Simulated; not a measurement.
**MnSe (Fm-3m): the equilibrium volume**

At what volume is MnSe (Fm-3m) free of pressure?

The COD entry's cell or inner coordinates are ideal or old and differ from later refinements, so a difference from it is no clean test against experiment.

Computed with an electronic-structure code (DFT PBE, scalar-relativistic, plane waves, PAW, unless a step's input says otherwise).

2 further runs of the same task are left out: 2 that didn't finish. Runs told in other sessions of the task aren't counted.

### 1 The structure to begin with

It takes space group Fm-3m (No. 225, cubic). Conventional cell: a = 5.466 Å, b = 5.466 Å, c = 5.466 Å, α = 90.00°, β = 90.00°, γ = 90.00°. Mn (site symmetry m-3m) is surrounded by 6 Se at 2.73 Å. Around Se (site symmetry m-3m) lie 6 Mn at 2.73 Å.

Coordinates:

```cif
data_structure
_symmetry_space_group_name_H-M 'P 1'
_symmetry_Int_Tables_number 1
_cell_length_a 3.8651
_cell_length_b 3.8651
_cell_length_c 3.8651
_cell_angle_alpha 60.000
_cell_angle_beta 60.000
_cell_angle_gamma 60.000
_cell_volume 40.83
loop_
_atom_site_label
_atom_site_type_symbol
_atom_site_fract_x
_atom_site_fract_y
_atom_site_fract_z
_atom_site_occupancy
Mn1 Mn 0.00000 0.00000 0.00000 1
Se1 Se 0.50000 0.50000 0.50000 1
```

The moments start at Mn 5.00 μB.

### 2 The first run

File input.yaml:

```yaml
crystal:
  lattice:
    - [0.0, 2.7330499004, 2.7330499004]
    - [2.7330499004, 0.0, 2.7330499004]
    - [2.7330499004, 2.7330499004, 0.0]
  atoms:
    - { symbol: Mn, position: [0.0, 0.0, 0.0], spin: 5.0 }
    - { symbol: Se, position: [0.5, 0.5, 0.5] }
basis:
  ecutwfc: 420
  ecutrho_ratio: 4
kpoints:
  mp_grid: { grid: [10, 10, 10] }
hamiltonian:
  xc: pbe
scf:
  occupations: { method: gaussian, width: 0.05 }
output:
  forces: true
  stress: true
  eigenvalues: true
  populations: true
magnetization:
  spin_polarized: true
```

On the command line:

```sh
> dft run input.yaml --threads 4 --pin off --max-ram 7168MiB --backend cpu --events-out ev --progress --plain --runs-dir out
```

Standard output, shortened:

```text
Warning: RAYON_NUM_THREADS=4 ignored (pool sized by the plan → 4); use --threads N
[...]
Pseudopotentials: kind: paw
Pseudopotential: Mn, paw, valence charge 15, recommended cutoff 420 eV (normal), Mn.paw
Pseudopotential: Se, paw, valence charge 16, recommended cutoff 420 eV (normal), Se.paw
Functional definition: PBE
[...]
Crystal: 2 atoms, lattice volume = 40.829 Å³
Basis set: ecut = 420 eV, 821 PW (Γ), exchange–correlation on 54×54×54 points (8 copies of the dense FFT grid, shifted against one another)
Bands: 22, of which v1, the nominal top of the filled ones, is band 16 counted from 1 (15 counted from 0)
Symmetry: 48 space group operations
Space group: Fm-3m (ITA 225), of the structure as read, at distance tolerance 3.4e-5 Å
Magnetic group: BNS 225.116 (UNI 1618), of the structure as read, at distance tolerance 3.4e-5 Å
k-points: 47 of 1000
[...]
Starting moments: Σ|m| = 5 μB on 1 of 2 sites
[...]
SCF iter   1: F=—  HF=-9369.482038 eV  |F-HF|=—  |Δ(HF+E_count)|=         —  Δρ=1.07e-1 (↑4.99e-2 ↓1.07e-1)  dr2=1.03e1  dr2_m=4.21e-1  M=4.043 μB ∫|m|=4.084 μB  β_m=0.30  ethr=3.10e-3  ⟨swp⟩=5.2  Hψ=8531  notcnv=0
[...]
spin=Collinear: Kerker preconditioning applied to the charge; magnetization (m = ρ↑ − ρ↓) channel mixes plain (no charge-response kernel on spin).
[...]
SCF iter  12: F=-9368.545633 eV  HF=-9368.545633 eV  |F-HF|=4.11e-9  |Δ(HF+E_count)|=   3.69e-8  Δρ=4.13e-6 (↑4.13e-6 ↓3.61e-6)  dr2=2.27e-8  dr2_m=1.67e-9  M=4.773 μB ∫|m|=4.778 μB  ethr=3.23e-10  ⟨swp⟩=5.5  Hψ=9394  notcnv=0
[...]
SCF converged after 12 iterations
Magnetization: 4.7726 μB (17.8863 up, 13.1137 down)
Absolute magnetization: 4.7728 μB (∫|ρ↑−ρ↓|, with the PAW one-centre terms)
Spin contamination: 0.0323 ħ² per cell (⟨S²⟩ above its minimum at these occupations)
Per-site moments (μB) at R_I (Å): [(4.31211384822783, 1.127383083915), (0.12336376685505933, 1.127383083915)]
Free energy (F): -9368.545633 eV
[...]
E sigma→0 (E₀):  -9368.545251 eV
Entropy (-TS):   -0.000763 eV (-0.382 meV/atom)
Fermi energy:    10.925447 eV
[...]
--- Forces (eV/Å), atoms counted from 1 ---
  atom   1  Mn    -0.00000000     0.00000000     0.00000000
  atom   2  Se    -0.00000000     0.00000000    -0.00000000
[...]
--- Stress (GPa, compression-positive) ---
       -1.842496       0.000000       0.000000
       -0.000000      -1.842496       0.000000
        0.000000      -0.000000      -1.842496
  P = ⅓ Tr σ = -1.8425 GPa (-18.425 kbar)
--- Band table (eV; the first three rows and the last of 94) ---
  k-point 0 ↑: bands = ["-71.1373", "-39.8880", "-39.8880", "-39.8880", "-36.9502", "-36.9502", "-36.9441", "-36.9441", "-36.9441", "-3.5035", "7.4748", "7.4748", "7.4748", "7.5659", "7.5659", "9.4732", "9.4732", "9.4732", "11.8744", "19.1798", "19.1798", "19.1798"]
[...]
--- Löwdin populations: 2 sites ---
  site symbol       q [e]    m [muB]
     0     Mn     14.0039     4.5188
     1     Se     16.8513     0.2129
  spilling = 0.004674 (of n_electrons = 31.000000)
```

Wall time 2.4 s (4 threads of Arm Neoverse V2, shared host); peak memory 0.39 GiB.

In short: volume 20.415 Å³/atom, pressure -1.84 GPa, no gap, spin moments in the atoms' spheres Mn 4.31; Se 0.12 μB.

### 3 Next volume: 20.164 Å³/atom

File input.yaml:

```yaml
crystal:
  lattice:
    - [0.0, 2.7218134712, 2.7218134712]
    - [2.7218134712, 0.0, 2.7218134712]
    - [2.7218134712, 2.7218134712, 0.0]
  atoms:
    - { symbol: Mn, position: [0.0, 0.0, 0.0], spin: 4.74 }
    - { symbol: Se, position: [0.5, 0.5, 0.5] }
basis:
  ecutwfc: 420
  ecutrho_ratio: 4
kpoints:
  mp_grid: { grid: [10, 10, 10] }
hamiltonian:
  xc: pbe
scf:
  occupations: { method: gaussian, width: 0.05 }
output:
  forces: true
  stress: true
  eigenvalues: true
  populations: true
magnetization:
  spin_polarized: true
```

On the command line:

```sh
> dft run input.yaml --threads 4 --pin off --max-ram 7168MiB --backend cpu --events-out ev --progress --plain --runs-dir out
```

Standard output, shortened:

```text
Warning: RAYON_NUM_THREADS=4 ignored (pool sized by the plan → 4); use --threads N
[...]
[... 4 set-up lines as earlier in the session ...]
[...]
Crystal: 2 atoms, lattice volume = 40.328 Å³
Basis set: ecut = 420 eV, 749 PW (Γ), exchange–correlation on 54×54×54 points (8 copies of the dense FFT grid, shifted against one another)
Bands: 22, of which v1, the nominal top of the filled ones, is band 16 counted from 1 (15 counted from 0)
[... 2 set-up lines as earlier in the session ...]
Magnetic group: BNS 225.116 (UNI 1618), of the structure as read, at distance tolerance 3.4e-5 Å
k-points: 47 of 1000
[...]
Starting moments: Σ|m| = 4.74 μB on 1 of 2 sites
[...]
Absolute magnetization: 4.7524 μB (∫|ρ↑−ρ↓|, with the PAW one-centre terms)
Spin contamination: 0.0334 ħ² per cell (⟨S²⟩ above its minimum at these occupations)
Per-site moments (μB) at R_I (Å): [(4.290675392697071, 1.12274805687), (0.12240295711006419, 1.12274805687)]
Free energy (F): -9368.550387 eV
[...]
E sigma→0 (E₀):  -9368.549937 eV
Entropy (-TS):   -0.000902 eV (-0.451 meV/atom)
Fermi energy:    11.111017 eV
[...]
--- Forces (eV/Å), atoms counted from 1 ---
  atom   1  Mn    -0.00000000     0.00000000     0.00000000
  atom   2  Se    -0.00000000    -0.00000000    -0.00000000
[...]
--- Stress (GPa, compression-positive) ---
       -1.198381      -0.000000      -0.000000
       -0.000000      -1.198381      -0.000000
       -0.000000       0.000000      -1.198381
  P = ⅓ Tr σ = -1.1984 GPa (-11.984 kbar)
--- Band table (eV; the first three rows and the last of 94) ---
[... band rows left out ...]
[...]
--- Löwdin populations: 2 sites ---
  site symbol       q [e]    m [muB]
     0     Mn     14.0113     4.4992
     1     Se     16.8426     0.2125
  spilling = 0.004711 (of n_electrons = 31.000000)
```

It took 2.4 s on 4 threads of Arm Neoverse V2, shared host; peak memory 0.38 GiB.

In short: volume 20.164 Å³/atom, pressure -1.20 GPa, a metal on this mesh, spin moments in the atoms' spheres Mn 4.29; Se 0.12 μB.

### 4 Next volume: 19.739 Å³/atom

File input.yaml:

```yaml
crystal:
  lattice:
    - [0.0, 2.7025466017, 2.7025466017]
    - [2.7025466017, 0.0, 2.7025466017]
    - [2.7025466017, 2.7025466017, 0.0]
  atoms:
    - { symbol: Mn, position: [0.0, 0.0, 0.0], spin: 4.72 }
    - { symbol: Se, position: [0.5, 0.5, 0.5] }
basis:
  ecutwfc: 420
  ecutrho_ratio: 4
kpoints:
  mp_grid: { grid: [10, 10, 10] }
hamiltonian:
  xc: pbe
scf:
  occupations: { method: gaussian, width: 0.05 }
output:
  forces: true
  stress: true
  eigenvalues: true
  populations: true
magnetization:
  spin_polarized: true
```

On the command line:

```sh
> dft run input.yaml --threads 4 --pin off --max-ram 7168MiB --backend cpu --events-out ev --progress --plain --runs-dir out
```

Standard output, shortened:

```text
Warning: RAYON_NUM_THREADS=4 ignored (pool sized by the plan → 4); use --threads N
[...]
[... 4 set-up lines as earlier in the session ...]
[...]
Crystal: 2 atoms, lattice volume = 39.477 Å³
Basis set: ecut = 420 eV, 749 PW (Γ), exchange–correlation on 54×54×54 points (8 copies of the dense FFT grid, shifted against one another)
Bands: 22, of which v1, the nominal top of the filled ones, is band 16 counted from 1 (15 counted from 0)
[... 2 set-up lines as earlier in the session ...]
Magnetic group: BNS 225.116 (UNI 1618), of the structure as read, at distance tolerance 3.4e-5 Å
k-points: 47 of 1000
[...]
Starting moments: Σ|m| = 4.72 μB on 1 of 2 sites
[...]
Absolute magnetization: 4.7170 μB (∫|ρ↑−ρ↓|, with the PAW one-centre terms)
Spin contamination: 0.0353 ħ² per cell (⟨S²⟩ above its minimum at these occupations)
Per-site moments (μB) at R_I (Å): [(4.254316191319304, 1.11480047320125), (0.11997133618235083, 1.11480047320125)]
Free energy (F): -9368.553620 eV
[...]
E sigma→0 (E₀):  -9368.553127 eV
Entropy (-TS):   -0.000986 eV (-0.493 meV/atom)
Fermi energy:    11.434873 eV
[...]
--- Forces (eV/Å), atoms counted from 1 ---
  atom   1  Mn    -0.00000000     0.00000000    -0.00000000
  atom   2  Se    -0.00000000     0.00000000    -0.00000000
[...]
--- Stress (GPa, compression-positive) ---
        0.007776       0.000000      -0.000000
        0.000000       0.007776      -0.000000
       -0.000000      -0.000000       0.007776
  P = ⅓ Tr σ = 0.0078 GPa (0.078 kbar)
--- Band table (eV; the first three rows and the last of 94) ---
[... band rows left out ...]
[...]
--- Löwdin populations: 2 sites ---
  site symbol       q [e]    m [muB]
     0     Mn     14.0245     4.4656
     1     Se     16.8272     0.2112
  spilling = 0.004783 (of n_electrons = 31.000000)
```

Run time: 2.2 s. Hardware: 4 threads of Arm Neoverse V2, shared host; peak memory 0.38 GiB.

Read off: volume 19.739 Å³/atom, pressure 0.01 GPa, metallic, spin moments in the atoms' spheres Mn 4.25; Se 0.12 μB.

### 5 The volume search in one table

```
step  level      mesh  relaxed  volume (Å³/atom)  pressure (GPa)
   2    PBE  10×10×10  nothing            20.415           -1.84
   3    PBE  10×10×10  nothing            20.164           -1.20
   4    PBE  10×10×10  nothing            19.739            0.01
```

The cell before and after:

| cell as typed | before | after | change |
| --- | --- | --- | --- |
| a (Å) | 3.865 | 3.822 | -1.1 % |
| b (Å) | 3.865 | 3.822 | -1.1 % |
| c (Å) | 3.865 | 3.822 | -1.1 % |
| volume (Å³/atom) | 20.415 | 19.739 | -3.3 % |
| shortest distance (Å) | 2.733 | 2.703 | -1.1 % |
| space group | Fm-3m | Fm-3m | same |

### 6 Results

| quantity | value |
| --- | --- |
| volume | 19.739 Å³/atom |
| pressure | 0.01 GPa |
| conventional cell | a = 5.405 Å, b = 5.405 Å, c = 5.405 Å, α = 90.00°, β = 90.00°, γ = 90.00° |
| gap on the mesh | none (metal) |
| spin moments in spheres | Mn 4.25; Se 0.12 μB |

**Reading.** Over the 3 runs shown the cell moved from 20.41 to 19.74 Å³/atom, a change of -3.3 %, where the pressure is zero within 0.01 GPa. Another start or magnetic order reached a lower energy, so these numbers don't belong to the lowest state found.
